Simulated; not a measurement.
**C₈H₁₈GeO₂: one molecule under many settings**

Aim: run C₈H₁₈GeO₂ under a spread of inputs, and see what each costs and gives.

Method: the settings change from run to run; program: unnamed code, Gaussian basis.

## 1. The molecule

An earlier PBE0-D4 in a triple-zeta def2 set relaxation fixed the geometry.

SMILES `CC(C)(C)[O][Ge][O]C(C)(C)C`, 29 atoms, charge 0, spin multiplicity 1.

Atoms are counted from 1 here; the program's logs count them from 0.

Bond lengths: C1–C2 1.523 Å, C1–H12 1.093 Å, C1–H13 1.092 Å, C1–H14 1.091 Å, C2–C3 1.524 Å, C2–C4 1.523 Å, C2–O5 1.419 Å, C3–H15 1.092 Å, C3–H16 1.094 Å, C3–H17 1.094 Å, C4–H18 1.093 Å, C4–H19 1.093 Å, C4–H20 1.091 Å, O5–Ge6 1.782 Å, Ge6–O7 1.782 Å, O7–C8 1.419 Å, C8–C9 1.523 Å, C8–C10 1.523 Å and more. Angles: C2–C1–H12 111.1°, C2–C1–H13 110.3°, C2–C1–H14 109.9°, H12–C1–H13 108.5°, H12–C1–H14 108.8°, H13–C1–H14 108.2°, C1–C2–C3 110.0°, C1–C2–C4 110.3°, C1–C2–O5 106.7°, C3–C2–C4 110.1°, C3–C2–O5 112.6°, C4–C2–O5 107.1°, C2–C3–H15 110.2°, C2–C3–H16 111.3°, C2–C3–H17 111.1°, H15–C3–H16 107.8°, H15–C3–H17 107.9°, H16–C3–H17 108.3° and more.

## 2. B3LYP/aug-pcseg-2

Options: multiplicity 3, coordinates scaled by 0.96, a grid of angular degree 23, D3(BJ) dispersion.

Contents of in.yaml:

```yaml
crystal:
  periodic: [false, false, false]
  atoms:
    - {symbol: C, position_ang: [-0.013608, 1.450526, 3.081517]}
    - {symbol: C, position_ang: [-0.602401, 1.768611, 1.781759]}
    - {symbol: C, position_ang: [-0.022881, 3.005758, 1.258703]}
    - {symbol: C, position_ang: [-2.053189, 1.905585, 1.901641]}
    - {symbol: O, position_ang: [-0.366857, 0.697742, 0.972606]}
    - {symbol: Ge, position_ang: [0.388696, 0.668632, -0.562121]}
    - {symbol: O, position_ang: [0.173854, -1.023194, -0.698629]}
    - {symbol: C, position_ang: [0.552503, -1.847062, -1.715838]}
    - {symbol: C, position_ang: [-0.650424, -2.549566, -2.159403]}
    - {symbol: C, position_ang: [1.518429, -2.794720, -1.161876]}
    - {symbol: C, position_ang: [1.149211, -1.119349, -2.835770]}
    - {symbol: H, position_ang: [-0.212139, 2.207019, 3.780745]}
    - {symbol: H, position_ang: [1.025829, 1.342782, 2.992976]}
    - {symbol: H, position_ang: [-0.407167, 0.548076, 3.439835]}
    - {symbol: H, position_ang: [-0.212940, 3.800913, 1.915508]}
    - {symbol: H, position_ang: [-0.433232, 3.254586, 0.324901]}
    - {symbol: H, position_ang: [1.017789, 2.919247, 1.149000]}
    - {symbol: H, position_ang: [-2.305795, 2.672177, 2.571820]}
    - {symbol: H, position_ang: [-2.476343, 2.127708, 0.967863]}
    - {symbol: H, position_ang: [-2.469053, 1.007258, 2.244839]}
    - {symbol: H, position_ang: [-0.423163, -3.254382, -2.902491]}
    - {symbol: H, position_ang: [-1.346779, -1.868399, -2.548044]}
    - {symbol: H, position_ang: [-1.093322, -3.044526, -1.349123]}
    - {symbol: H, position_ang: [2.378295, -2.289611, -0.836694]}
    - {symbol: H, position_ang: [1.099462, -3.291515, -0.340072]}
    - {symbol: H, position_ang: [1.801961, -3.506828, -1.878208]}
    - {symbol: H, position_ang: [0.474429, -0.422415, -3.237548]}
    - {symbol: H, position_ang: [2.015452, -0.605851, -2.538630]}
    - {symbol: H, position_ang: [1.416774, -1.786274, -3.599586]}
basis:
  gaussian: {orbitals: aug-pcseg-2, final_grid: {core_spheres: 8, valence_spheres: 7, degree: 23}}
magnetization: {spin_polarized: true, initial_magnetization: 2}
hamiltonian: {xc: {name: B3LYP}, dispersion: d3bj}
output: {forces: true}
```

Started as:

```console
dft run in.yaml --threads 11 --pin off --events-out ev --progress --plain --max-ram 174080MiB --backend cuda --devices 0, --max-vram 75GiB
```

The program printed, cut to the lines that bear on the results:

```text
Functional definition: B3LYP
  name "B3LYP"
  cite "Stephens, Devlin, Chabalowski & Frisch, J. Phys. Chem. 98, 11623 (1994) doi:10.1021/j100096a001"
  cite "Becke, Phys. Rev. A 38, 3098 (1988) doi:10.1103/PhysRevA.38.3098"
  cite "Lee, Yang & Parr, Phys. Rev. B 37, 785 (1988) doi:10.1103/PhysRevB.37.785"
  cite "Vosko, Wilk & Nusair, Can. J. Phys. 58, 1200 (1980) doi:10.1139/p80-159"
[...]
3585 factors; their error is unknown
[...]
mean field -69207.10510845 eV, -2543.3142024750 hartree, gradient 1.0e-5 eV, S^2 2.004150; 2 other end points of the search recorded, 2 dependent functions left out
[...]
reference -69207.10563197 eV, -2543.3142217138 hartree; 58, 56 occupied and 873, 875 virtual orbitals, 3585 factors
Total energy: -69208.50026829 eV, -2543.3654736533 hartree
Atom 0 at    -0.013608     1.450526     3.081517 Å, force     0.374186    -0.088289     0.712308 eV/Å
Atom 1 at    -0.602401     1.768611     1.781759 Å, force    -0.263191     0.302773     0.425928 eV/Å
Atom 2 at    -0.022881     3.005758     1.258703 Å, force     0.356957     0.682215    -0.219670 eV/Å
Atom 3 at    -2.053189     1.905585     1.901641 Å, force    -0.771098     0.189745     0.056002 eV/Å
Atom 4 at    -0.366857     0.697742     0.972606 Å, force    -0.443457    -1.147442     0.705603 eV/Å
Atom 5 at     0.388696     0.668632    -0.562121 Å, force     1.137015     1.955956    -1.647371 eV/Å
[...]
Atom 13 at    -0.407167     0.548076     3.439835 Å, force    -0.568743    -1.347210     0.606096 eV/Å
Atom 14 at    -0.212940     3.800913     1.915508 Å, force    -0.241805     1.230844     0.908595 eV/Å
Atom 15 at    -0.433232     3.254586     0.324901 Å, force    -0.676706     0.360117    -1.402730 eV/Å
Atom 16 at     1.017789     2.919247     1.149000 Å, force     1.561728    -0.136042    -0.114154 eV/Å
Atom 17 at    -2.305795     2.672177     2.571820 Å, force    -0.455151     1.127729     0.987940 eV/Å
Atom 18 at    -2.476343     2.127708     0.967863 Å, force    -0.691820     0.324219    -1.379190 eV/Å
Atom 19 at    -2.469053     1.007258     2.244839 Å, force    -0.689626    -1.321777     0.525133 eV/Å
Atom 20 at    -0.423163    -3.254382    -2.902491 Å, force     0.265732    -1.069497    -1.108975 eV/Å
Atom 21 at    -1.346779    -1.868399    -2.548044 Å, force    -1.091580     0.979084    -0.588974 eV/Å
Atom 22 at    -1.093322    -3.044526    -1.349123 Å, force    -0.713181    -0.785824     1.176405 eV/Å
Atom 23 at     2.378295    -2.289611    -0.836694 Å, force     1.312442     0.706717     0.514144 eV/Å
Atom 24 at     1.099462    -3.291515    -0.340072 Å, force    -0.571443    -0.795988     1.243693 eV/Å
Atom 25 at     1.801961    -3.506828    -1.878208 Å, force     0.470023    -1.097605    -1.013865 eV/Å
Atom 26 at     0.474429    -0.422415    -3.237548 Å, force    -1.048442     1.004438    -0.608417 eV/Å
Atom 27 at     2.015452    -0.605851    -2.538630 Å, force     1.328736     0.732738     0.486073 eV/Å
Atom 28 at     1.416774    -1.786274    -3.599586 Å, force     0.430674    -0.913127    -1.174350 eV/Å
Dipole moment:     0.057570     0.095398    -0.079238 e Å
```

Run time: 9.5 s. Hardware: 1 × H100 with 11 threads of AMD EPYC 7R13, shared host; peak host memory 2 GiB.

Largest force 2.799 eV/Å, dipole 0.66 D, ⟨S²⟩ 2.004.

## 3. LC-wPBE/cc-pVTZ

Set apart from the defaults: density fitting with def2-universal-jkfit, a point charge of 2.00 e beside it.

Contents of in.yaml:

```yaml
crystal:
  periodic: [false, false, false]
  atoms:
    - {symbol: C, position_ang: [-0.014175, 1.510965, 3.209913]}
    - {symbol: C, position_ang: [-0.627501, 1.842303, 1.855999]}
    - {symbol: C, position_ang: [-0.023835, 3.130998, 1.311149]}
    - {symbol: C, position_ang: [-2.138739, 1.984985, 1.980876]}
    - {symbol: O, position_ang: [-0.382142, 0.726815, 1.013131]}
    - {symbol: Ge, position_ang: [0.404892, 0.696491, -0.585543]}
    - {symbol: O, position_ang: [0.181098, -1.065828, -0.727739]}
    - {symbol: C, position_ang: [0.575524, -1.924023, -1.787331]}
    - {symbol: C, position_ang: [-0.677525, -2.655798, -2.249378]}
    - {symbol: C, position_ang: [1.581697, -2.911167, -1.210287]}
    - {symbol: C, position_ang: [1.197095, -1.165989, -2.953928]}
    - {symbol: H, position_ang: [-0.220978, 2.298978, 3.938276]}
    - {symbol: H, position_ang: [1.068572, 1.398731, 3.117683]}
    - {symbol: H, position_ang: [-0.424132, 0.570913, 3.583161]}
    - {symbol: H, position_ang: [-0.221813, 3.959285, 1.995321]}
    - {symbol: H, position_ang: [-0.451283, 3.390193, 0.338438]}
    - {symbol: H, position_ang: [1.060197, 3.040882, 1.196875]}
    - {symbol: H, position_ang: [-2.401870, 2.783517, 2.678979]}
    - {symbol: H, position_ang: [-2.579524, 2.216363, 1.008191]}
    - {symbol: H, position_ang: [-2.571930, 1.049227, 2.338374]}
    - {symbol: H, position_ang: [-0.440795, -3.389981, -3.023428]}
    - {symbol: H, position_ang: [-1.402895, -1.946249, -2.654212]}
    - {symbol: H, position_ang: [-1.138877, -3.171381, -1.405337]}
    - {symbol: H, position_ang: [2.477390, -2.385012, -0.871556]}
    - {symbol: H, position_ang: [1.145273, -3.428662, -0.354242]}
    - {symbol: H, position_ang: [1.877042, -3.652946, -1.956466]}
    - {symbol: H, position_ang: [0.494197, -0.440015, -3.372446]}
    - {symbol: H, position_ang: [2.099429, -0.631095, -2.644406]}
    - {symbol: H, position_ang: [1.475806, -1.860702, -3.749569]}
basis:
  gaussian: {orbitals: cc-pVTZ, fitting: {mean_field: def2-universal-jkfit}, point_charges: [{charge: 2.00, position_ang: [5.502, 0.620, -0.469]}]}
hamiltonian: {xc: {name: LC-wPBE}}
output: {forces: true}
```

Launched as before.

The program printed, cut to the lines that bear on the results:

```text
Functional definition: LC-wPBE
  name "LC-wPBE"
  cite "Vydrov & Scuseria, J. Chem. Phys. 125, 234109 (2006) doi:10.1063/1.2409292"
  cite "Heyd & Scuseria, J. Chem. Phys. 120, 7274 (2004) doi:10.1063/1.1668634"
  cite "Ernzerhof & Perdew, J. Chem. Phys. 109, 3313 (1998) doi:10.1063/1.476928"
  cite "Perdew, Burke & Ernzerhof, Phys. Rev. Lett. 77, 3865 (1996) doi:10.1103/PhysRevLett.77.3865"
  parent pbe
[...]
1344 factors; integrals over basis functions are off by at most 9.3e-1 eV
1344 factors; integrals over basis functions are off by at most 7.8e-6 eV
[...]
mean field -69194.71669058 eV, -2542.8589365153 hartree, gradient 3.6e-5 eV, S^2 0.000000; 0 other end points of the search recorded, 0 dependent functions left out
[...]
reference -69194.71669059 eV, -2542.8589365157 hartree; 57, 57 occupied and 538, 538 virtual orbitals, 1344 factors
[...]
Atom 19 at    -2.571930     1.049227     2.338374 Å, force     0.037669     0.089915    -0.022119 eV/Å
Atom 20 at    -0.440795    -3.389981    -3.023428 Å, force    -0.041609     0.060185     0.065798 eV/Å
Atom 21 at    -1.402895    -1.946249    -2.654212 Å, force     0.075428    -0.073178     0.042534 eV/Å
Atom 22 at    -1.138877    -3.171381    -1.405337 Å, force     0.049997     0.056024    -0.079531 eV/Å
Atom 23 at     2.477390    -2.385012    -0.871556 Å, force     0.121733     0.096554     0.066873 eV/Å
Atom 24 at     1.145273    -3.428662    -0.354242 Å, force     0.084525     0.053519    -0.065013 eV/Å
Atom 25 at     1.877042    -3.652946    -1.956466 Å, force    -0.024815     0.056626     0.082964 eV/Å
Atom 26 at     0.494197    -0.440015    -3.372446 Å, force     0.110073    -0.040220     0.031315 eV/Å
Atom 27 at     2.099429    -0.631095    -2.644406 Å, force     0.089131     0.082320     0.044507 eV/Å
Atom 28 at     1.475806    -1.860702    -3.749569 Å, force    -0.044032     0.066795     0.062781 eV/Å
Dipole moment:    -0.820069     0.063559    -0.110464 e Å
```

Run time: 2.7 s. Hardware: 1 × H100 with 11 threads of AMD EPYC 7R13, shared host.

Largest force 1.297 eV/Å, dipole 3.99 D.

## 4. r2SCANh/x2c-TZVPPall

Set apart from the defaults: D3(BJ) with three-body dispersion, high accuracy.

Changes to in.yaml since step 3:

```diff
@@ -33,4 +33,4 @@
 basis:
-  gaussian: {orbitals: cc-pVTZ, fitting: {mean_field: def2-universal-jkfit}, point_charges: [{charge: 2.00, position_ang: [5.502, 0.620, -0.469]}]}
-hamiltonian: {xc: {name: LC-wPBE}}
-output: {forces: true}
+  gaussian: {orbitals: x2c-TZVPPall}
+hamiltonian: {xc: {name: r2SCANh}, dispersion: d3bjatm}
+accuracy: high
```

Same command.

The program printed, cut to the lines that bear on the results:

```text
Functional definition: r2SCANh
  name "r2SCANh"
  cite "Bursch, Neugebauer, Ehlert & Grimme, J. Chem. Phys. 156, 134105 (2022) doi:10.1063/5.0086040"
  cite "Furness, Kaplan, Ning, Perdew & Sun, J. Phys. Chem. Lett. 11, 8208 (2020) doi:10.1021/acs.jpclett.0c02405"
  cite "Furness, Kaplan, Ning, Perdew & Sun, J. Phys. Chem. Lett. 11, 9248 (2020) doi:10.1021/acs.jpclett.0c03077"
  parent r2scan
[...]
11174 factors; integrals over basis functions are off by at most 3.9e-7 eV
[...]
mean field -69799.69866968 eV, -2565.0916141758 hartree, gradient 5.9e-8 eV, S^2 0.000000; 0 other end points of the search recorded, 0 dependent functions left out
reference -69799.69867108 eV, -2565.0916142272 hartree; 57, 57 occupied and 553, 553 virtual orbitals, 11174 factors
Total energy: -69799.94692537 eV, -2565.1007374042 hartree
Relativity: scalar
```

Wall time 12 s (1 × H100 with 11 threads of AMD EPYC 7R13, shared host); peak host memory 3 GiB.

## 5. PBE0-DH/cc-pVDZ

This run has unrestricted orbitals, coordinates scaled by 0.96, density fitting with def2-universal-jkfit, a grid of angular degree 47.

Contents of in.yaml:

```yaml
crystal:
  periodic: [false, false, false]
  atoms:
    - {symbol: C, position_ang: [-0.013608, 1.450526, 3.081517]}
    - {symbol: C, position_ang: [-0.602401, 1.768611, 1.781759]}
    - {symbol: C, position_ang: [-0.022881, 3.005758, 1.258703]}
    - {symbol: C, position_ang: [-2.053189, 1.905585, 1.901641]}
    - {symbol: O, position_ang: [-0.366857, 0.697742, 0.972606]}
    - {symbol: Ge, position_ang: [0.388696, 0.668632, -0.562121]}
    - {symbol: O, position_ang: [0.173854, -1.023194, -0.698629]}
    - {symbol: C, position_ang: [0.552503, -1.847062, -1.715838]}
    - {symbol: C, position_ang: [-0.650424, -2.549566, -2.159403]}
    - {symbol: C, position_ang: [1.518429, -2.794720, -1.161876]}
    - {symbol: C, position_ang: [1.149211, -1.119349, -2.835770]}
    - {symbol: H, position_ang: [-0.212139, 2.207019, 3.780745]}
    - {symbol: H, position_ang: [1.025829, 1.342782, 2.992976]}
    - {symbol: H, position_ang: [-0.407167, 0.548076, 3.439835]}
    - {symbol: H, position_ang: [-0.212940, 3.800913, 1.915508]}
    - {symbol: H, position_ang: [-0.433232, 3.254586, 0.324901]}
    - {symbol: H, position_ang: [1.017789, 2.919247, 1.149000]}
    - {symbol: H, position_ang: [-2.305795, 2.672177, 2.571820]}
    - {symbol: H, position_ang: [-2.476343, 2.127708, 0.967863]}
    - {symbol: H, position_ang: [-2.469053, 1.007258, 2.244839]}
    - {symbol: H, position_ang: [-0.423163, -3.254382, -2.902491]}
    - {symbol: H, position_ang: [-1.346779, -1.868399, -2.548044]}
    - {symbol: H, position_ang: [-1.093322, -3.044526, -1.349123]}
    - {symbol: H, position_ang: [2.378295, -2.289611, -0.836694]}
    - {symbol: H, position_ang: [1.099462, -3.291515, -0.340072]}
    - {symbol: H, position_ang: [1.801961, -3.506828, -1.878208]}
    - {symbol: H, position_ang: [0.474429, -0.422415, -3.237548]}
    - {symbol: H, position_ang: [2.015452, -0.605851, -2.538630]}
    - {symbol: H, position_ang: [1.416774, -1.786274, -3.599586]}
basis:
  gaussian: {orbitals: cc-pVDZ, fitting: {mean_field: def2-universal-jkfit}, final_grid: {core_spheres: 20, valence_spheres: 16, degree: 47}}
magnetization: {spin_polarized: true, initial_magnetization: 0}
hamiltonian: {xc: {name: PBE0-DH}}
```

Started as:

```console
dft run in.yaml --threads 11 --pin off --events-out ev --progress --plain --max-ram 174080MiB --backend cpu
```

The program printed, cut to the lines that bear on the results:

```text
Functional definition: PBE0-DH
  name "PBE0-DH"
  cite "Brémond & Adamo, J. Chem. Phys. 135, 024106 (2011) doi:10.1063/1.3604569"
  cite "Perdew, Burke & Ernzerhof, Phys. Rev. Lett. 77, 3865 (1996) doi:10.1103/PhysRevLett.77.3865"
[...]
1344 factors; integrals over basis functions are off by at most 2.0e-1 eV
[...]
mean field -69169.19607974 eV, -2541.9210713653 hartree, gradient 6.8e-6 eV, S^2 0.000000; 0 other end points of the search recorded, 0 dependent functions left out
19 core orbitals not correlated: weight in the atoms' cores, before any rotation towards them, 1.000 or more for the frozen orbitals, at most 0.000 for the correlated occupied ones
reference -69169.19610696 eV, -2541.9210723656 hartree; 38, 38 occupied and 200, 200 virtual orbitals, 1344 factors
second order -54.28132214 eV of doubles, -0.00000000 eV of singles
Total energy: -69175.98127222 eV, -2542.1704225900 hartree
```

Run time: 8 s. Hardware: 11 threads of AMD EPYC 7R13, shared host.

⟨S²⟩ 0.000.

## 6. PBE0/def2-mTZVP

This run has the search for lower states set to light.

Contents of in.yaml:

```yaml
crystal:
  periodic: [false, false, false]
  atoms:
    - {symbol: C, position_ang: [-0.014175, 1.510965, 3.209913]}
    - {symbol: C, position_ang: [-0.627501, 1.842303, 1.855999]}
    - {symbol: C, position_ang: [-0.023835, 3.130998, 1.311149]}
    - {symbol: C, position_ang: [-2.138739, 1.984985, 1.980876]}
    - {symbol: O, position_ang: [-0.382142, 0.726815, 1.013131]}
    - {symbol: Ge, position_ang: [0.404892, 0.696491, -0.585543]}
    - {symbol: O, position_ang: [0.181098, -1.065828, -0.727739]}
    - {symbol: C, position_ang: [0.575524, -1.924023, -1.787331]}
    - {symbol: C, position_ang: [-0.677525, -2.655798, -2.249378]}
    - {symbol: C, position_ang: [1.581697, -2.911167, -1.210287]}
    - {symbol: C, position_ang: [1.197095, -1.165989, -2.953928]}
    - {symbol: H, position_ang: [-0.220978, 2.298978, 3.938276]}
    - {symbol: H, position_ang: [1.068572, 1.398731, 3.117683]}
    - {symbol: H, position_ang: [-0.424132, 0.570913, 3.583161]}
    - {symbol: H, position_ang: [-0.221813, 3.959285, 1.995321]}
    - {symbol: H, position_ang: [-0.451283, 3.390193, 0.338438]}
    - {symbol: H, position_ang: [1.060197, 3.040882, 1.196875]}
    - {symbol: H, position_ang: [-2.401870, 2.783517, 2.678979]}
    - {symbol: H, position_ang: [-2.579524, 2.216363, 1.008191]}
    - {symbol: H, position_ang: [-2.571930, 1.049227, 2.338374]}
    - {symbol: H, position_ang: [-0.440795, -3.389981, -3.023428]}
    - {symbol: H, position_ang: [-1.402895, -1.946249, -2.654212]}
    - {symbol: H, position_ang: [-1.138877, -3.171381, -1.405337]}
    - {symbol: H, position_ang: [2.477390, -2.385012, -0.871556]}
    - {symbol: H, position_ang: [1.145273, -3.428662, -0.354242]}
    - {symbol: H, position_ang: [1.877042, -3.652946, -1.956466]}
    - {symbol: H, position_ang: [0.494197, -0.440015, -3.372446]}
    - {symbol: H, position_ang: [2.099429, -0.631095, -2.644406]}
    - {symbol: H, position_ang: [1.475806, -1.860702, -3.749569]}
basis:
  gaussian: {orbitals: def2-mTZVP}
hamiltonian: {xc: {name: PBE0}}
scf: {lower_state_search: light}
output: {forces: true}
```

Started as:

```console
dft run in.yaml --threads 11 --pin off --events-out ev --progress --plain --max-ram 174080MiB --backend cuda --devices 0, --max-vram 75GiB
```

The program printed:

```text
Functional definition: PBE0
  name "PBE0"
  cite "Adamo & Barone, J. Chem. Phys. 110, 6158 (1999) doi:10.1063/1.478522"
  cite "Perdew, Burke & Ernzerhof, Phys. Rev. Lett. 77, 3865 (1996) doi:10.1103/PhysRevLett.77.3865"
  parent pbe
  parameter a = 0.25
  parameter kappa = 0.804
  parameter beta = 0.06672455060314922
  exchange = (1 - a)*pbe_x(kappa = kappa, mu = beta*pi^2/3) + a*exact_x
  correlation = pbe_c(beta = beta)
2814 factors; integrals over basis functions are off by at most 1.2e-3 eV
mean field evaluation 1: about -69158.2432 eV, gradient 1.1e2 eV
mean field evaluation 2: about -69111.9629 eV, gradient 1.8e2 eV
mean field evaluation 4: about -69184.9078 eV, gradient 9.3e0 eV
mean field evaluation 8: about -69185.4648 eV, gradient 1.2e0 eV
mean field evaluation 16: about -69185.4683 eV, gradient 4.2e-4 eV
mean field -69185.46827204 eV, -2542.5190634027 hartree, gradient 2.7e-5 eV, S^2 0.000000; 0 other end points of the search recorded, 0 dependent functions left out
the calculation of the forces begins
reference -69185.46832609 eV, -2542.5190653889 hartree; 57, 57 occupied and 233, 233 virtual orbitals, 2814 factors
Total energy: -69185.46832609 eV, -2542.5190653889 hartree
Atom 0 at    -0.014175     1.510965     3.209913 Å, force    -0.004917     0.005266    -0.001825 eV/Å
Atom 1 at    -0.627501     1.842303     1.855999 Å, force    -0.010105     0.090039     0.051247 eV/Å
Atom 2 at    -0.023835     3.130998     1.311149 Å, force    -0.004265     0.004843     0.010132 eV/Å
Atom 3 at    -2.138739     1.984985     1.980876 Å, force     0.005414     0.002613     0.004987 eV/Å
Atom 4 at    -0.382142     0.726815     1.013131 Å, force    -0.055450    -0.111627     0.071519 eV/Å
Atom 5 at     0.404892     0.696491    -0.585543 Å, force     0.097566     0.166618    -0.140623 eV/Å
Atom 6 at     0.181098    -1.065828    -0.727739 Å, force    -0.063341    -0.086519     0.095238 eV/Å
Atom 7 at     0.575524    -1.924023    -1.787331 Å, force     0.035068    -0.051744    -0.084227 eV/Å
Atom 8 at    -0.677525    -2.655798    -2.249378 Å, force     0.006172    -0.001509    -0.000386 eV/Å
Atom 9 at     1.581697    -2.911167    -1.210287 Å, force    -0.004686    -0.000722    -0.007747 eV/Å
Atom 10 at     1.197095    -1.165989    -2.953928 Å, force     0.002080    -0.010328    -0.004946 eV/Å
Atom 11 at    -0.220978     2.298978     3.938276 Å, force     0.005945    -0.006706     0.015563 eV/Å
Atom 12 at     1.068572     1.398731     3.117683 Å, force     0.000628    -0.004900     0.014921 eV/Å
Atom 13 at    -0.424132     0.570913     3.583161 Å, force     0.009604     0.001317     0.012731 eV/Å
Atom 14 at    -0.221813     3.959285     1.995321 Å, force     0.008223     0.013793    -0.008794 eV/Å
Atom 15 at    -0.451283     3.390193     0.338438 Å, force     0.005422     0.016851     0.004321 eV/Å
Atom 16 at     1.060197     3.040882     1.196875 Å, force    -0.000947     0.017356    -0.000008 eV/Å
Atom 17 at    -2.401870     2.783517     2.678979 Å, force    -0.017409    -0.000966     0.002296 eV/Å
Atom 18 at    -2.579524     2.216363     1.008191 Å, force    -0.013358    -0.002726     0.005575 eV/Å
Atom 19 at    -2.571930     1.049227     2.338374 Å, force    -0.014322     0.006732    -0.000865 eV/Å
Atom 20 at    -0.440795    -3.389981    -3.023428 Å, force    -0.014784    -0.009252    -0.002537 eV/Å
Atom 21 at    -1.402895    -1.946249    -2.654212 Å, force    -0.010212    -0.010985    -0.000747 eV/Å
Atom 22 at    -1.138877    -3.171381    -1.405337 Å, force    -0.011766    -0.004677    -0.009736 eV/Å
Atom 23 at     2.477390    -2.385012    -0.871556 Å, force     0.005087    -0.012644     0.006769 eV/Å
Atom 24 at     1.145273    -3.428662    -0.354242 Å, force     0.013924    -0.007892     0.002082 eV/Å
Atom 25 at     1.877042    -3.652946    -1.956466 Å, force     0.009375    -0.012109     0.008703 eV/Å
Atom 26 at     0.494197    -0.440015    -3.372446 Å, force     0.009998    -0.001084    -0.013475 eV/Å
Atom 27 at     2.099429    -0.631095    -2.644406 Å, force     0.004029    -0.001128    -0.017594 eV/Å
Atom 28 at     1.475806    -1.860702    -3.749569 Å, force     0.007025     0.012089    -0.012574 eV/Å
Dipole moment:     0.110742     0.190039    -0.159977 e Å
```

Run time: 2.8 s. Hardware: 1 × H100 with 11 threads of AMD EPYC 7R13, shared host.

Largest force 0.239 eV/Å, dipole 1.31 D.

(Part 1 of 2 ends here.)
